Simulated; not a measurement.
# MnPt3: how settings move the results

The task, for MnPt3: sweep the SCF method.

Method: DFT r2SCAN, scalar-relativistic, plane waves, PAW.

2 further runs of the same task are left out: 1 that didn't finish, 1 set aside as unsound or not needed. Runs told in other sessions of the task aren't counted.

## (1) Starting point

It takes space group Pm-3m (No. 221, cubic). Conventional cell: a = 3.897 Å, b = 3.897 Å, c = 3.897 Å, α = 90.00°, β = 90.00°, γ = 90.00°. Around Mn (site symmetry m-3m) lie 12 Pt at 2.76 Å. Pt (site symmetry 4/mmm) is surrounded by 4 Mn at 2.76 Å and 8 Pt at 2.76 Å.

Coordinates:

```xyz
4
Lattice="3.8970 0.0000 0.0000 0.0000 3.8970 0.0000 0.0000 0.0000 3.8970" Properties=species:S:1:pos:R:3 pbc="T T T"
Mn    0.0000    0.0000    0.0000
Pt    0.0000    1.9485    1.9485
Pt    1.9485    0.0000    1.9485
Pt    1.9485    1.9485    0.0000
```

The structure comes from the Crystallography Open Database; it is used as listed.

## (2) The base run, which the others are set against

Contents of input.yaml:

```yaml
crystal:
  lattice:
    - [3.897, 0.0, 0.0]
    - [0.0, 3.897, 0.0]
    - [0.0, 0.0, 3.897]
  atoms:
    - { symbol: Mn, position: [0.0, 0.0, 0.0], spin: 4.45 }
    - { symbol: Pt, position: [0.0, 0.5, 0.5], spin: 0.27 }
    - { symbol: Pt, position: [0.5, 0.0, 0.5], spin: 0.27 }
    - { symbol: Pt, position: [0.5, 0.5, 0.0], spin: 0.27 }
basis:
  ecutwfc: 500
kpoints:
  mp_grid: { grid: [12, 12, 12] }
hamiltonian:
  xc: r2scan
scf:
  occupations: { method: gaussian, width: 0.1 }
output:
  forces: true
  stress: true
  eigenvalues: true
  populations: true
magnetization:
  spin_polarized: true
```


## (3) SCF method set to broyden

Contents of input.yaml:

```yaml
crystal:
  lattice:
    - [3.897, 0.0, 0.0]
    - [0.0, 3.897, 0.0]
    - [0.0, 0.0, 3.897]
  atoms:
    - { symbol: Mn, position: [0.0, 0.0, 0.0], spin: 4.44 }
    - { symbol: Pt, position: [0.0, 0.5, 0.5], spin: 0.21 }
    - { symbol: Pt, position: [0.5, 0.0, 0.5], spin: 0.21 }
    - { symbol: Pt, position: [0.5, 0.5, 0.0], spin: 0.21 }
basis:
  ecutwfc: 500
kpoints:
  mp_grid: { grid: [12, 12, 12] }
hamiltonian:
  xc: r2scan
scf:
  occupations: { method: gaussian, width: 0.1 }
  mixing: { algorithm: broyden }
  max_iter: 120
  lower_state_search: "off"
  initial_density: { chi_scale: 0, normalization: atom }
output:
  forces: true
  stress: true
  eigenvalues: true
  populations: true
magnetization:
  spin_polarized: true
```

The run is started by

```console
> dft run input.yaml --threads 1 --pin off --max-ram 2560MiB --backend cpu --events-out ev --progress --plain --runs-dir out
```

The program printed:

```text
Warning: RAYON_NUM_THREADS=1 ignored (pool sized by the plan → 1); use --threads N
Engine: dft, x86_64-unknown-linux-gnu
Pseudopotentials: kind: paw
Pseudopotential: Mn, paw, valence charge 15, recommended cutoff 500 eV (meta_gga), Mn.paw
Pseudopotential: Pt, paw, valence charge 18, recommended cutoff 500 eV (meta_gga), Pt.paw
Functional definition: r2SCAN
  parameter k0 = 0.174
  parameter k1 = 0.065
  parameter a1 = 4.9479
  exchange = r2scan_x(k0 = k0, k1 = k1, a1 = a1)
  correlation = r2scan_c
Crystal: 4 atoms, lattice volume = 59.182 Å³
Basis set: ecut = 500 eV, 1503 PW (Γ), exchange–correlation on 120×120×120 points (64 copies of the dense FFT grid, shifted against one another)
Bands: 45, of which v1, the nominal top of the filled ones, is band 35 counted from 1 (34 counted from 0)
Symmetry: 48 space group operations
Space group: Pm-3m (ITA 221), of the structure as read, at distance tolerance 3.9e-5 Å
Magnetic group: BNS 221.92 (UNI 1594), of the structure as read, at distance tolerance 3.9e-5 Å
k-points: 84 of 1728
Non-local potential: Mn, projectors of the file, l = 0: 3, l = 1: 2, l = 2: 3, l = 3: 1
Non-local potential: Pt, projectors of the file, l = 0: 3, l = 1: 2, l = 2: 2, l = 3: 1
PAW form: soft (Blöchl's): semilocal exchange-correlation on the pseudo side does not see the compensation charge
PAW frozen core: Mn, regenerated for the run's functional (the file was generated under x = pbe(κ = 0.804, μ = 0.2195149727645171), c = pbe(β = 0.06672455060314922))
PAW frozen core: Pt, regenerated for the run's functional (the file was generated under x = pbe(κ = 0.804, μ = 0.2195149727645171), c = pbe(β = 0.06672455060314922))
PAW one-centre angular grid: Mn, 590 points (default); XC on 160 Gauss nodes
PAW one-centre angular grid: Pt, 590 points (default); XC on 160 Gauss nodes
Initial density: superposition of atomic densities (neutral atoms: chi_scale 0, normalization atom)
Starting moments: Σ|m| = 5.07 μB on 4 of 4 sites
Initial wavefunctions: pseudopotential atomic-orbital guess
Functional: x = r2scan, c = r2scan; τ floored in thin density (d = 2e-4 eV/Å³)
SCF iter   1: F=-41507.432866 eV  HF=-41517.192342 eV  |F-HF|=9.76e0  |Δ(HF+E_count)|=         —  Δρ=7.63e-2 (↑5.12e-2 ↓7.63e-2)  dr2=1.22e1  dr2_τ=1.33e-1  dr2_m=1.97e-1  M=4.468 μB ∫|m|=4.523 μB  β_m=0.30  ethr=3.10e-3  ⟨swp⟩=5.8  Hψ=25967  notcnv=0  defer=32
preconditioner: auto → Kerker (q_TF=auto, 2.799 Å⁻¹)  [metal: Δε(μ)=0.009 eV  Ē_g=9.619 eV  σ=0.100 eV  W_gap=0.05  n_scr=26 (ndim 8)  ℏωp=29.4 eV  f_vac=0.000  D(μ)=2.15/eV (n_scr^D=18)]
spin=Collinear: Kerker preconditioning applied to the charge; magnetization (m = ρ↑ − ρ↓) channel mixes plain (no charge-response kernel on spin).
SCF iter   2: F=-41515.793608 eV  HF=-41516.135868 eV  |F-HF|=3.42e-1  |Δ(HF+E_count)|=    1.06e0  Δρ=2.68e-2 (↑2.68e-2 ↓2.60e-2)  dr2=1.28e0  dr2_τ=4.58e-2  dr2_m=6.35e-2  M=4.412 μB ∫|m|=4.572 μB  β_m=0.30  ethr=3.10e-3  ⟨swp⟩=2.7  Hψ=13440  notcnv=0  defer=590  κ⁻¹=1.0e0(r=1)
SCF iter   3: F=-41516.222779 eV  HF=-41516.202687 eV  |F-HF|=2.01e-2  |Δ(HF+E_count)|=   6.68e-2  Δρ=1.70e-2 (↑1.58e-2 ↓1.70e-2)  dr2=4.20e-1  dr2_τ=9.92e-3  dr2_m=3.02e-2  M=4.410 μB ∫|m|=4.620 μB  β_m=0.30  ethr=1.86e-3  ⟨swp⟩=2.0  Hψ=9413  notcnv=0  defer=586  κ⁻¹=1.8e-2(r=2)
SCF iter   4: F=-41516.396499 eV  HF=-41516.296957 eV  |F-HF|=9.95e-2  |Δ(HF+E_count)|=   9.43e-2  Δρ=9.28e-3 (↑5.16e-3 ↓9.28e-3)  dr2=3.00e-2  dr2_τ=6.40e-3  dr2_m=1.85e-2  M=4.456 μB ∫|m|=4.692 μB  β_m=0.30  ethr=6.09e-4  ⟨swp⟩=2.0  Hψ=12083  notcnv=0  defer=586  κ⁻¹=8.4e-5(r=3)
SCF iter   5: F=-41516.395776 eV  HF=-41516.369539 eV  |F-HF|=2.62e-2  |Δ(HF+E_count)|=   7.26e-2  Δρ=5.42e-3 (↑5.25e-3 ↓5.42e-3)  dr2=2.91e-2  dr2_τ=1.23e-3  dr2_m=9.99e-3  M=4.445 μB ∫|m|=4.721 μB  β_m=0.30  ethr=4.35e-5  ⟨swp⟩=2.0  Hψ=14518  notcnv=0  defer=594  κ⁻¹=1.2e-5(r=4)
SCF iter   6: F=-41516.417397 eV  HF=-41516.390500 eV  |F-HF|=2.69e-2  |Δ(HF+E_count)|=   2.10e-2  Δρ=3.71e-3 (↑3.71e-3 ↓3.60e-3)  dr2=6.59e-4  dr2_τ=4.57e-4  dr2_m=6.86e-3  M=4.461 μB ∫|m|=4.757 μB  β_m=0.30  ethr=4.22e-5  ⟨swp⟩=2.4  Hψ=13274  notcnv=0  defer=587  κ⁻¹=6.9e-6(r=5)
SCF iter   7: F=-41516.419640 eV  HF=-41516.405632 eV  |F-HF|=1.40e-2  |Δ(HF+E_count)|=   1.51e-2  Δρ=2.87e-3 (↑2.54e-3 ↓2.87e-3)  dr2=6.48e-4  dr2_τ=1.78e-4  dr2_m=3.84e-3  M=4.463 μB ∫|m|=4.779 μB  β_m=0.30  ethr=9.55e-7  ⟨swp⟩=2.1  Hψ=14180  notcnv=0  defer=587  κ⁻¹=3.0e-7(r=6)
SCF iter   8: F=-41516.421488 eV  HF=-41516.413057 eV  |F-HF|=8.43e-3  |Δ(HF+E_count)|=   7.43e-3  Δρ=2.28e-3 (↑2.28e-3 ↓2.07e-3)  dr2=7.97e-5  dr2_τ=9.25e-5  dr2_m=2.55e-3  M=4.472 μB ∫|m|=4.803 μB  β_m=1.20  ethr=9.39e-7  ⟨swp⟩=2.0  Hψ=13493  notcnv=0  defer=587
Mixer restart at iter 8: flushing history
spin-set hold released at iteration 8 (site moments contracting): the magnetisation degrees of freedom join the quasi-Newton model from the next iteration; the mixer history was flushed
SCF iter   9: F=-41516.423685 eV  HF=-41516.420155 eV  |F-HF|=3.53e-3  |Δ(HF+E_count)|=   7.10e-3  Δρ=1.04e-3 (↑1.04e-3 ↓6.74e-4)  dr2=3.90e-4  dr2_τ=4.34e-5  dr2_m=3.51e-4  M=4.497 μB ∫|m|=4.875 μB  β_m=1.20  ethr=1.16e-7  ⟨swp⟩=3.0  Hψ=17196  notcnv=0  defer=587  κ⁻¹=1.0e0(r=1)
SCF iter  10: F=-41516.424184 eV  HF=-41516.422091 eV  |F-HF|=2.09e-3  |Δ(HF+E_count)|=   1.94e-3  Δρ=5.98e-4 (↑5.98e-4 ↓4.15e-4)  dr2=1.11e-4  dr2_τ=2.27e-5  dr2_m=1.28e-4  M=4.516 μB ∫|m|=4.902 μB  β_m=1.20  ethr=1.16e-7  ⟨swp⟩=2.0  Hψ=12811  notcnv=0  defer=587  κ⁻¹=5.2e-2(r=2)
SCF iter  11: F=-41516.424428 eV  HF=-41516.423634 eV  |F-HF|=7.94e-4  |Δ(HF+E_count)|=   1.54e-3  Δρ=1.61e-4 (↑1.44e-4 ↓1.61e-4)  dr2=1.49e-5  dr2_τ=1.76e-6  dr2_m=6.33e-6  M=4.543 μB ∫|m|=4.934 μB  β_m=1.20  ethr=1.16e-7  ⟨swp⟩=2.0  Hψ=12778  notcnv=0  defer=587  κ⁻¹=7.7e-3(r=3)
SCF iter  12: F=-41516.424446 eV  HF=-41516.424131 eV  |F-HF|=3.16e-4  |Δ(HF+E_count)|=   4.97e-4  Δρ=8.26e-5 (↑8.26e-5 ↓7.01e-5)  dr2=8.65e-6  dr2_τ=2.40e-7  dr2_m=6.50e-7  M=4.548 μB ∫|m|=4.940 μB  β_m=1.20  ethr=2.16e-8  ⟨swp⟩=2.0  Hψ=12188  notcnv=0  defer=587  κ⁻¹=2.5e-3(r=4)
SCF iter  13: F=-41516.424454 eV  HF=-41516.424373 eV  |F-HF|=8.19e-5  |Δ(HF+E_count)|=   2.42e-4  Δρ=5.09e-5 (↑4.28e-5 ↓5.09e-5)  dr2=4.37e-6  dr2_τ=5.97e-8  dr2_m=1.40e-7  M=4.551 μB ∫|m|=4.944 μB  β_m=1.20  ethr=1.25e-8  ⟨swp⟩=2.0  Hψ=12207  notcnv=0  defer=587  κ⁻¹=1.2e-4(r=5)
SCF iter  14: F=-41516.424458 eV  HF=-41516.424456 eV  |F-HF|=1.64e-6  |Δ(HF+E_count)|=   8.37e-5  Δρ=2.12e-5 (↑2.12e-5 ↓1.73e-5)  dr2=6.58e-7  dr2_τ=1.40e-8  dr2_m=1.03e-8  M=4.552 μB ∫|m|=4.946 μB  β_m=1.20  ethr=6.33e-9  ⟨swp⟩=2.0  Hψ=12767  notcnv=0  defer=587  κ⁻¹=5.5e-5(r=6)
SCF iter  15: F=-41516.424458 eV  HF=-41516.424444 eV  |F-HF|=1.38e-5  |Δ(HF+E_count)|=   1.24e-5  Δρ=1.21e-5 (↑1.21e-5 ↓1.20e-5)  dr2=2.04e-7  dr2_τ=4.39e-9  dr2_m=6.46e-9  M=4.552 μB ∫|m|=4.946 μB  β_m=1.20  ethr=9.54e-10  ⟨swp⟩=2.0  Hψ=12761  notcnv=0  defer=587  κ⁻¹=1.3e-5(r=7)
SCF iter  16: F=-41516.424458 eV  HF=-41516.424457 eV  |F-HF|=1.01e-6  |Δ(HF+E_count)|=   1.31e-5  Δρ=4.92e-6 (↑4.53e-6 ↓4.92e-6)  dr2=3.95e-8  dr2_τ=6.23e-10  dr2_m=1.50e-9  M=4.552 μB ∫|m|=4.946 μB  β_m=1.20  ethr=1.45e-10  ⟨swp⟩=9.9  Hψ=35857  notcnv=0  κ⁻¹=4.8e-6(r=8)
SCF iter  17: F=-41516.424458 eV  HF=-41516.424458 eV  |F-HF|=8.49e-8  |Δ(HF+E_count)|=   9.65e-7  Δρ=2.23e-6 (↑2.23e-6 ↓1.96e-6)  dr2=4.21e-9  dr2_τ=1.23e-10  dr2_m=8.17e-11  M=4.552 μB ∫|m|=4.945 μB  ethr=5.72e-11  ⟨swp⟩=4.7  Hψ=28801  notcnv=0
SCF 1 converged in 17 iterations: F = -41516.424458 eV  dr2 = 4.21e-9
this state was not tested for a lower state beside it, because the mixer in use, unlike msr1, does not test its closes by its own steps (another_mixer; see scf.mixing.algorithm and scf.lower_state_search)
SCF converged after 17 iterations
Magnetization: 4.5519 μB (36.7759 up, 32.2241 down)
Absolute magnetization: 4.9490 μB (∫|ρ↑−ρ↓|, with the PAW one-centre terms)
Spin contamination: 0.2745 ħ² per cell (⟨S²⟩ above its minimum at these occupations)
Per-site moments (μB) at R_I (Å): [(4.0389032849411155, 1.1366829895921402), (0.19404989472762119, 1.1366829895921402), (0.19404989472762083, 1.1366829895921402), (0.1940498947276203, 1.1366829895921402)]
Free energy (F): -41516.424458 eV
Harris-Foulkes:  -41516.424458 eV  (|F-HF|=8.49e-8)
Internal energy: -41516.409283 eV  (E = F + TS)
E sigma→0 (E₀):  -41516.416871 eV
Entropy (-TS):   -0.015175 eV (-3.794 meV/atom)
Fermi energy:    21.323174 eV
--- Per-component energies (eV) ---
  E_band       = -699.722418
  E_kinetic    = 2216.667304
  E_local      = -6265.679881  (includes V_loc(G=0)·N_el)
  E_nonlocal   = 854.932280
  E_hartree    = 2404.710292
  E_xc         = -860.868372
  E_vxc        = -1175.749166  (∫ρ·V_xc dr)
  E_paw        = -29754.862046  (= ΣΔE_a)
  E_vpaw       = -1215.522233  (= ΣTr[D̂ρ^β])
  E_aug_tail   = 0.000481  (compensation charges beyond the density's cutoff)
  E_vtau       = 76.208988  (kinetic-family band-sum trace: ∫τ·v_τ [+ j·A + Jᵃ·Aᵃ] dr)
  E_ewald      = -10110.331814
  E_core_change = -0.977526  (= ΣΔE_core)
  E_smearing   = -0.015175  (= −TS)
  E_closure    = 0.000000  (closes the sum)
  Σ components = -41516.424458   (vs F -41516.424458, Δ=0.00e0)
--- Forces (eV/Å), atoms counted from 1 ---
  atom   1  Mn     0.00000000    -0.00000000    -0.00000000
  atom   2  Pt     0.00000000    -0.00000000    -0.00000000
  atom   3  Pt     0.00000000    -0.00000000    -0.00000000
  atom   4  Pt    -0.00000000     0.00000000    -0.00000000
  max |Σ_I F_I| component: 6.26e-29 eV/Å
--- Stress (GPa, compression-positive) ---
        2.125601      -0.000000       0.000000
        0.000000       2.125601       0.000000
        0.000000       0.000000       2.125601
  P = ⅓ Tr σ = 2.1256 GPa (21.256 kbar)
--- Band table (eV; the first three rows and the last of 168) ---
  k-point 0 ↑: bands = ["-79.2540", "-79.2125", "-79.2125", "-63.4375", "-33.0830", "-33.0830", "-33.0830", "-32.8196", "-32.8196", "-32.8196", "-32.7148", "-32.7148", "-32.7148", "-30.9072", "-30.9072", "-30.9072", "11.2838", "14.1037", "14.6260", "14.6260", "14.8437", "14.8437", "14.8437", "17.6479", "17.6479", "17.6479", "19.3004", "19.3004", "20.6681", "20.6681", "20.7377", "20.7377", "20.7377", "21.3417", "21.8639", "21.8639", "21.8639", "23.2582", "23.2582", "23.2582", "30.1139", "30.1139", "31.9357", "32.9426", "32.9426"]
  k-point 1 ↑: bands = ["-79.2534", "-79.2132", "-79.2125", "-63.4375", "-33.0794", "-33.0794", "-33.0770", "-32.8206", "-32.8206", "-32.8199", "-32.7211", "-32.7173", "-32.7173", "-30.9079", "-30.9075", "-30.9075", "11.3784", "14.1648", "14.6573", "14.6991", "14.8788", "14.8995", "14.8995", "17.5950", "17.6879", "17.6879", "19.2513", "19.3167", "20.5040", "20.5040", "20.5748", "20.6399", "20.7351", "21.2590", "21.4846", "21.4846", "21.8641", "22.7910", "23.8242", "23.8242", "30.0638", "30.3130", "32.0665", "32.9965", "32.9965"]
  k-point 2 ↑: bands = ["-79.2516", "-79.2150", "-79.2125", "-63.4375", "-33.0692", "-33.0692", "-33.0592", "-32.8238", "-32.8238", "-32.8206", "-32.7395", "-32.7239", "-32.7239", "-30.9098", "-30.9083", "-30.9083", "11.6573", "14.3390", "14.7433", "14.9112", "14.9819", "15.0658", "15.0658", "17.4433", "17.8072", "17.8072", "19.1102", "19.3632", "19.8641", "19.8641", "20.3080", "20.5446", "20.7285", "20.9789", "20.9789", "21.0333", "21.7133", "21.8648", "24.8504", "24.8504", "29.9241", "30.2359", "32.8862", "32.8862", "33.0841"]
  k-point 83 ↓: bands = ["-79.0552", "-79.0552", "-79.0552", "-57.7552", "-33.0110", "-32.7986", "-32.7986", "-32.7986", "-32.5386", "-32.5386", "-32.4750", "-32.4750", "-32.4750", "-25.2594", "-25.2594", "-25.2594", "14.4348", "14.4348", "14.4348", "14.5228", "17.4591", "17.4591", "17.4591", "18.4330", "18.4330", "18.4330", "19.2718", "19.2718", "20.9738", "20.9738", "20.9738", "21.0437", "21.7114", "21.7114", "21.7114", "23.9366", "23.9366", "23.9366", "24.5451", "24.5451", "27.8634", "27.8634", "27.8634", "30.5748", "36.8757"]
--- Löwdin populations: 4 sites ---
  site symbol       q [e]    m [muB]
     0     Mn     14.3469     4.1214
     1     Pt     18.0031     0.1813
     2     Pt     18.0031     0.1813
     3     Pt     18.0031     0.1813
  spilling = 0.009332 (of n_electrons = 69.000000)
```

It took 37 s on 1 thread of AMD EPYC 9R45 (Zen 5), shared host; peak memory 0.8 GiB.

Read-out: -10379.1042 eV/atom at zero smearing, pressure 2.13 GPa and no gap on the mesh. Site moments in spheres: Mn +4.04, Pt +0.19 (×3) μB; cell moment 4.55 μB. The log warns that the state wasn't tested for a lower one.

[end of part 1 of 4]
